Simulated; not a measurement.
# BaSiGe: properties of a relaxed candidate, part 2 of 3

Aim: for this structure of BaSiGe, fit an equation of state.

DFT PBE, scalar-relativistic, plane waves, PAW. Earlier steps stand in the parts before.

## Step 5: The cell scaled to 0.94 of its volume

The input, input.yaml:

```yaml
crystal:
  lattice:
    - [4.2893807995, 0.0, 0.0]
    - [-2.1446903997, 3.7147127389, 0.0]
    - [0.0, 0.0, 4.8304854477]
  atoms:
    - { symbol: Ba, position: [0.3333333333, 0.6666666667, 0.0] }
    - { symbol: Si, position: [0.6666666667, 0.3333333333, 0.5] }
    - { symbol: Ge, position: [0.0, 0.0, 0.5] }
basis:
  ecutwfc: 420
kpoints:
  mp_grid: { grid: [12, 12, 10] }
hamiltonian:
  xc: pbe
scf:
  occupations: { method: gaussian, width: 0.1 }
output:
  forces: true
  stress: true
  eigenvalues: true
  write_density: true
  write_potential: true
  elf: true
  volumetric_format: npy
relax:
  adjacent_minimum: "off"
  f_tol: 0.01
  max_steps: 30
  cell: { stress_tol: 0.1, fix: [volume] }
```

Started as:

```
> dft run input.yaml --threads 1 --pin off --max-ram 2560MiB --backend cpu --events-out ev --progress --plain --runs-dir out
```

The log of the run:

```text
Warning: RAYON_NUM_THREADS=1 ignored (pool sized by the plan → 1); use --threads N
Engine: dft, x86_64-unknown-linux-gnu
Pseudopotentials: kind: paw
Pseudopotential: Ba, paw, valence charge 10, recommended cutoff 420 eV (normal), Ba.paw
Pseudopotential: Si, paw, valence charge 4, recommended cutoff 420 eV (normal), Si.paw
Pseudopotential: Ge, paw, valence charge 14, recommended cutoff 420 eV (normal), Ge.paw
Functional definition: PBE
  parameter kappa = 0.804
  parameter beta = 0.06672455060314922
  exchange = pbe_x(kappa = kappa, mu = beta*pi^2/3)
  correlation = pbe_c(beta = beta)
Crystal: 3 atoms, lattice volume = 76.968 Å³
Basis set: ecut = 420 eV, 1499 PW (Γ), exchange–correlation on 60×60×72 points (8 copies of the dense FFT grid, shifted against one another)
Bands: 18, of which v1, the nominal top of the filled ones, is band 14 counted from 1 (13 counted from 0)
Symmetry: 12 space group operations
Space group: P-6m2 (ITA 187), of the structure as read, at distance tolerance 4.3e-5 Å
k-points: 114 of 1440 (time reversal used)
Non-local potential: Ba, projectors of the file, l = 0: 3, l = 1: 2, l = 2: 2, l = 3: 2
Non-local potential: Si, projectors of the file, l = 0: 2, l = 1: 2, l = 2: 2
Non-local potential: Ge, projectors of the file, l = 0: 2, l = 1: 2, l = 2: 3, l = 3: 1
PAW form: soft (Blöchl's): semilocal exchange-correlation on the pseudo side does not see the compensation charge
PAW one-centre angular grid: Ba, 194 points (default); XC on 64 Gauss nodes
PAW one-centre angular grid: Si, 110 points (default); XC on 64 Gauss nodes
PAW one-centre angular grid: Ge, 590 points (default); XC on 64 Gauss nodes
Initial density: superposition of atomic densities (neutral atoms: chi_scale 0, normalization atom), corrected by the library's trained network
Initial wavefunctions: pseudopotential atomic-orbital guess
Functional: x = pbe(κ = 0.804, μ = 0.2195149727645171), c = pbe(β = 0.06672455060314922)
SCF iter   1: F=—  HF=-10881.471225 eV  |F-HF|=—  |Δ(HF+E_count)|=         —  Δρ=2.10e-3  dr2=1.22e-2  ethr=1.77e-3  ⟨swp⟩=6.6  Hψ=11606  notcnv=0
preconditioner: auto → Kerker (q_TF=auto, 2.305 Å⁻¹)  [metal: Δε(μ)=0.017 eV  Ē_g=10.119 eV  σ=0.100 eV  W_gap=0.09  n_scr=20 (ndim 8)  ℏωp=16.9 eV  f_vac=0.000  D(μ)=1.72/eV (n_scr^D=8)]
SCF iter   2: F=—  HF=-10881.468935 eV  |F-HF|=—  |Δ(HF+E_count)|=   2.29e-3  Δρ=1.45e-3  dr2=6.61e-3  ethr=4.37e-5  ⟨swp⟩=1.0  Hψ=2966  notcnv=0
SCF iter   3: F=—  HF=-10881.467660 eV  |F-HF|=—  |Δ(HF+E_count)|=   1.28e-3  Δρ=6.87e-4  dr2=5.33e-4  ethr=2.36e-5  ⟨swp⟩=3.0  Hψ=3568  notcnv=0
SCF iter   4: F=—  HF=-10881.467326 eV  |F-HF|=—  |Δ(HF+E_count)|=   3.34e-4  Δρ=2.93e-4  dr2=9.35e-5  ethr=1.90e-6  ⟨swp⟩=2.4  Hψ=3451  notcnv=0
SCF iter   5: F=—  HF=-10881.467300 eV  |F-HF|=—  |Δ(HF+E_count)|=   2.61e-5  Δρ=1.04e-4  dr2=9.86e-6  ethr=3.34e-7  ⟨swp⟩=2.0  Hψ=3528  notcnv=0
SCF iter   6: F=—  HF=-10881.467302 eV  |F-HF|=—  |Δ(HF+E_count)|=   2.01e-6  Δρ=1.61e-5  dr2=2.22e-7  ethr=3.52e-8  ⟨swp⟩=2.1  Hψ=3533  notcnv=0
SCF iter   7: F=-10881.467302 eV  HF=-10881.467302 eV  |F-HF|=5.70e-9  |Δ(HF+E_count)|=   1.73e-7  Δρ=4.37e-6  dr2=1.63e-8  ethr=3.57e-10  ⟨swp⟩=9.7  Hψ=17040  notcnv=0
SCF 1 converged in 7 iterations: F = -10881.467302 eV  dr2 = 1.63e-8
relax step   1: F+E_penalty+E_count = -10881.46730210 eV  Δ(F+E_penalty+E_count) = +0.000e0 eV  max|allowed force component| = 1.980e-16 eV/Å  Δτ_max = 0.0000 Å  P = +2.919 GPa  Ω = 76.968 Å³  fix = [volume]  reactions: volume +2.919 GPa  (7 SCF iters, dr2 threshold 1.00e-7 eV, accepted)
Initial density: handed on by an earlier stage of this run
Initial wavefunctions: pseudopotential atomic-orbital guess (no wavefunctions were taken with the density)
iter 1 solved again at ethr=1.70e-7 eV; its pass at ethr=3.10e-3 eV (dr2=4.75e-5 eV) is discarded
SCF iter   1: F=—  HF=-10881.467324 eV  |F-HF|=—  |Δ(HF+E_count)|=         —  Δρ=5.35e-6  dr2=2.01e-8  ethr=1.70e-7  ⟨swp⟩=3.1  Hψ=16883  notcnv=0
eigensolver tolerance schedule: the retry pair's looser diagonalisation over-reported the residual by 2358.21 of it (diagonalisation noise at 0.15 of the residual, at the tolerance the schedule requests for it); recorded, not acted on — ethr = c·dr2/N_el stays at c = 1.0e-1
preconditioner: auto → Kerker (q_TF=auto, 2.305 Å⁻¹)  [metal: Δε(μ)=0.035 eV  Ē_g=10.118 eV  σ=0.100 eV  W_gap=0.19  n_scr=20 (ndim 8)  ℏωp=16.9 eV  f_vac=0.000  D(μ)=1.72/eV (n_scr^D=8)]
SCF iter   2: F=—  HF=-10881.467302 eV  |F-HF|=—  |Δ(HF+E_count)|=   2.17e-5  Δρ=2.50e-6  dr2=5.82e-9  ethr=7.19e-11  ⟨swp⟩=3.0  Hψ=4384  notcnv=0
SCF iter   3: F=—  HF=-10881.467302 eV  |F-HF|=—  |Δ(HF+E_count)|=  2.16e-10  Δρ=1.80e-6  dr2=3.52e-9  ethr=2.08e-11  ⟨swp⟩=2.0  Hψ=2622  notcnv=0
SCF iter   4: F=—  HF=-10881.467302 eV  |F-HF|=—  |Δ(HF+E_count)|=   1.04e-9  Δρ=7.91e-7  dr2=6.10e-10  ethr=1.26e-11  ⟨swp⟩=2.5  Hψ=3567  notcnv=0
SCF iter   5: F=-10881.467302 eV  HF=-10881.467302 eV  |F-HF|=4.18e-11  |Δ(HF+E_count)|=  6.37e-11  Δρ=2.99e-7  dr2=5.45e-11  ethr=1.00e-12  ⟨swp⟩=4.3  Hψ=11150  notcnv=0
SCF 2 converged in 5 iterations: F = -10881.467302 eV  dr2 = 5.45e-11
relax step   2: F+E_penalty+E_count = -10881.46730211 eV  Δ(F+E_penalty+E_count) = -6.017e-9 eV  max|allowed force component| = 8.693e-17 eV/Å  Δτ_max = 0.0000 Å  P = +2.920 GPa  Ω = 76.968 Å³  fix = [volume]  reactions: volume +2.920 GPa  stress off target by 3.79e-2 GPa on what of the cell is left free  SCF on the basis re-selected at this cell (its energy is not comparable with the rows above)  (5 SCF iters)
basis re-selected at this cell: Δ(F+E_penalty+E_count) = -6.017e-9 eV, ΔP = +0.000 GPa vs the last step (what re-selecting the basis moved, of the pressure what is left beyond the Pulay correction that the steps carried, after the strain that the cell walked since its last selection, with what the two solves' SCF thresholds leave and, on support functions, any second-order correction that the steps lacked; it is no measure of the basis error at this ecutwfc). This SCF's stress stands 3.79e-2 GPa from its target on what of the cell is left free (relax.cell.stress_tol is 1.00e-1 GPa) and its largest allowed force component is 8.69e-17 eV/Å (relax.f_tol is 1.00e-2 eV/Å): within both
SCF converged after 5 iterations
Free energy (F): -10881.467302 eV
Harris-Foulkes:  -10881.467302 eV  (|F-HF|=4.18e-11)
Internal energy: -10881.458695 eV  (E = F + TS)
E sigma→0 (E₀):  -10881.462999 eV
Entropy (-TS):   -0.008607 eV (-2.869 meV/atom)
Fermi energy:    9.393792 eV
--- Per-component energies (eV) ---
  E_band       = -157.326053
  E_kinetic    = 321.812048
  E_local      = -2920.633128  (includes V_loc(G=0)·N_el)
  E_nonlocal   = 500.773645
  E_hartree    = 1269.549556
  E_xc         = -300.208103
  E_vxc        = -248.871573  (∫ρ·V_xc dr)
  E_paw        = -7757.419766  (= ΣΔE_a)
  E_vpaw       = -349.506738  (= ΣTr[D̂ρ^β])
  E_aug_tail   = 0.000261  (compensation charges beyond the density's cutoff)
  E_ewald      = -1995.333208
  E_smearing   = -0.008607  (= −TS)
  E_closure    = -0.000000  (closes the sum)
  Σ components = -10881.467302   (vs F -10881.467302, Δ=0.00e0)
--- Forces (eV/Å), atoms counted from 1 ---
  atom   1  Ba     0.00000000    -0.00000000     0.00000000
  atom   2  Si    -0.00000000     0.00000000     0.00000000
  atom   3  Ge     0.00000000    -0.00000000     0.00000000
  max |Σ_I F_I| component: 7.23e-17 eV/Å
--- Stress (GPa, compression-positive) ---
        2.938442      -0.000000       0.000000
       -0.000000       2.938442       0.000000
        0.000000       0.000000       2.881659
  P = ⅓ Tr σ = 2.9195 GPa (29.195 kbar)
--- Band table (eV; the first three rows and the last of 114) ---
  k-point 0: bands = ["-18.1082", "-15.0613", "-15.0613", "-14.9920", "-14.9920", "-14.9879", "-3.5366", "-3.1365", "-3.1365", "-1.6783", "7.1552", "7.1552", "7.3881", "7.5976", "9.2644", "11.3719", "11.3719", "13.5038"]
  k-point 1: bands = ["-18.1073", "-15.0613", "-15.0613", "-14.9920", "-14.9920", "-14.9879", "-3.6369", "-3.1344", "-3.1344", "-1.5336", "7.1795", "7.1795", "7.2402", "7.4376", "9.5881", "11.1397", "11.1397", "13.2066"]
  k-point 2: bands = ["-18.1048", "-15.0613", "-15.0613", "-14.9921", "-14.9921", "-14.9878", "-3.8528", "-3.1287", "-3.1287", "-1.1954", "6.6252", "7.2459", "7.2459", "7.4904", "10.2360", "10.7078", "10.7078", "12.6642"]
  k-point 113: bands = ["-18.0417", "-15.0604", "-15.0584", "-14.9936", "-14.9911", "-14.9841", "-3.5977", "-3.5564", "-3.5470", "0.4388", "1.2622", "5.6606", "8.2915", "8.3010", "12.1073", "12.6400", "12.7486", "14.4294"]
--- Relaxed structure (1 steps of the walk, 1 accepted, 1 SCFs on fresh bases) ---
  F+E_penalty+E_count = -10881.46730211 eV   max|allowed force component| = 8.693e-17 eV/Å   (the final SCF, on the basis selected at the relaxed cell)
  cell:  # Å, volume = 76.9681 Å³
    - [4.289380799516047, -2.8867672204842176e-11, 0.0]
    - [-2.1446903997330238, 3.7147127389005368, 0.0]
    - [0.0, 0.0, 4.8304854477]
  atoms:
    - { symbol: Ba, position: [0.3333333333333333, 0.6666666666666666, 0.0] }
    - { symbol: Si, position: [0.6666666666666667, 0.3333333333333333, 0.5] }
    - { symbol: Ge, position: [0.0, 0.0, 0.5] }
```

It took 30 s on 1 thread of Intel Xeon Platinum 8375C at 2.90GHz (Ice Lake), shared host; peak memory 0.6 GiB.

Relaxation path:

```csv
step,energy from step 1 (eV/cell),largest force component (eV/Å),pressure (GPa),volume (Å³)
1,0.0000,0.0000,2.92,76.97
2,0.0000,0.0000,2.92,76.97
```

Step 1 is the start. Step 2 repeats the geometry before it on a plane-wave basis chosen anew for that cell, so its energy need not be comparable with the rows above.

|  | before | after | change |
| --- | --- | --- | --- |
| a (Å) | 4.289 | 4.289 | 0.0 % |
| b (Å) | 4.289 | 4.289 | 0.0 % |
| c (Å) | 4.830 | 4.830 | 0.0 % |
| volume (Å³/atom) | 25.66 | 25.66 | 0.0 % |
| shortest distance (Å) | 2.476 | 2.476 | 0.0 % |
| space group (0.01 Å) | P-6m2 | P-6m2 | same |

Forces and stress were held to the start's 12 operations: a distortion of lower symmetry was not tested.

Density in a lattice plane of the grid's cell (edges 4.29 and 4.29 Å, at 0.500 of the third edge), which holds Si and Ge.

Values in e/Å³, 12 rows by 12 columns:
```
13.61  2.34  0.47  0.21  0.13  0.11  0.11  0.13  0.21  0.45  2.08 11.72
 1.28  0.47  0.21  0.11  0.07  0.07  0.07  0.11  0.20  0.44  1.11  2.10
 0.38  0.21  0.11  0.07  0.05  0.05  0.06  0.11  0.21  0.37  0.54  0.55
 0.24  0.13  0.07  0.05  0.04  0.05  0.07  0.13  0.24  0.36  0.42  0.36
 0.20  0.11  0.07  0.05  0.05  0.07  0.11  0.20  0.32  0.42  0.43  0.32
 0.20  0.11  0.07  0.06  0.07  0.11  0.18  0.31  0.38  0.39  0.38  0.31
 0.20  0.13  0.11  0.11  0.13  0.20  0.31  0.31  0.19  0.19  0.32  0.31
 0.24  0.21  0.20  0.21  0.24  0.32  0.38  0.19  0.07  0.19  0.37  0.32
 0.38  0.45  0.44  0.37  0.36  0.42  0.39  0.19  0.19  0.37  0.43  0.37
 1.28  2.08  1.11  0.54  0.42  0.43  0.38  0.32  0.37  0.43  0.43  0.57
13.61 11.72  2.10  0.55  0.36  0.32  0.31  0.31  0.32  0.37  0.57  2.37
50.72 13.61  1.28  0.38  0.24  0.20  0.20  0.20  0.24  0.38  1.28 13.61
```
Columns run along the first of these edges and rows up along the second, over one cell in 12 and 12 even steps from the bottom left corner. Atoms in the plane (fractional): Si at (0.67, 0.33), Ge at (0.00, 0.00).

ELF in the same plane.

Values, 12 rows by 12 columns:
```
0.04 0.24 0.38 0.43 0.35 0.31 0.30 0.35 0.44 0.39 0.24 0.04
0.32 0.38 0.40 0.29 0.19 0.16 0.19 0.29 0.41 0.39 0.33 0.25
0.47 0.43 0.29 0.16 0.11 0.10 0.16 0.29 0.44 0.47 0.47 0.47
0.55 0.35 0.19 0.11 0.08 0.10 0.19 0.36 0.55 0.67 0.70 0.66
0.52 0.31 0.16 0.10 0.10 0.16 0.31 0.52 0.69 0.78 0.78 0.69
0.50 0.30 0.19 0.16 0.19 0.31 0.50 0.62 0.61 0.60 0.61 0.62
0.52 0.35 0.29 0.29 0.36 0.52 0.62 0.43 0.35 0.34 0.44 0.62
0.55 0.44 0.41 0.44 0.55 0.69 0.61 0.35 0.50 0.37 0.60 0.69
0.47 0.39 0.39 0.47 0.67 0.78 0.60 0.34 0.37 0.59 0.77 0.66
0.32 0.24 0.33 0.47 0.70 0.78 0.61 0.44 0.60 0.77 0.69 0.47
0.04 0.04 0.25 0.47 0.66 0.69 0.62 0.62 0.69 0.66 0.47 0.25
0.18 0.04 0.32 0.47 0.55 0.52 0.50 0.52 0.55 0.47 0.32 0.04
```
Columns run along the first of these edges and rows up along the second, over one cell in 12 and 12 even steps from the bottom left corner. Atoms in the plane (fractional): Si at (0.67, 0.33), Ge at (0.00, 0.00).

Both are smooth fields of the valence electrons: close to the nuclei they are not physical.

The highest ELF values outside the cores: 0.88 beside Si, off the lines to its neighbours, 1.1 Å from Si; 0.79 on the Si–Ge line, 1.0 Å from Si; 0.72 beside Ge, off the lines to its neighbours, 1.3 Å from Ge.

(Continued in part 3 of 3.)
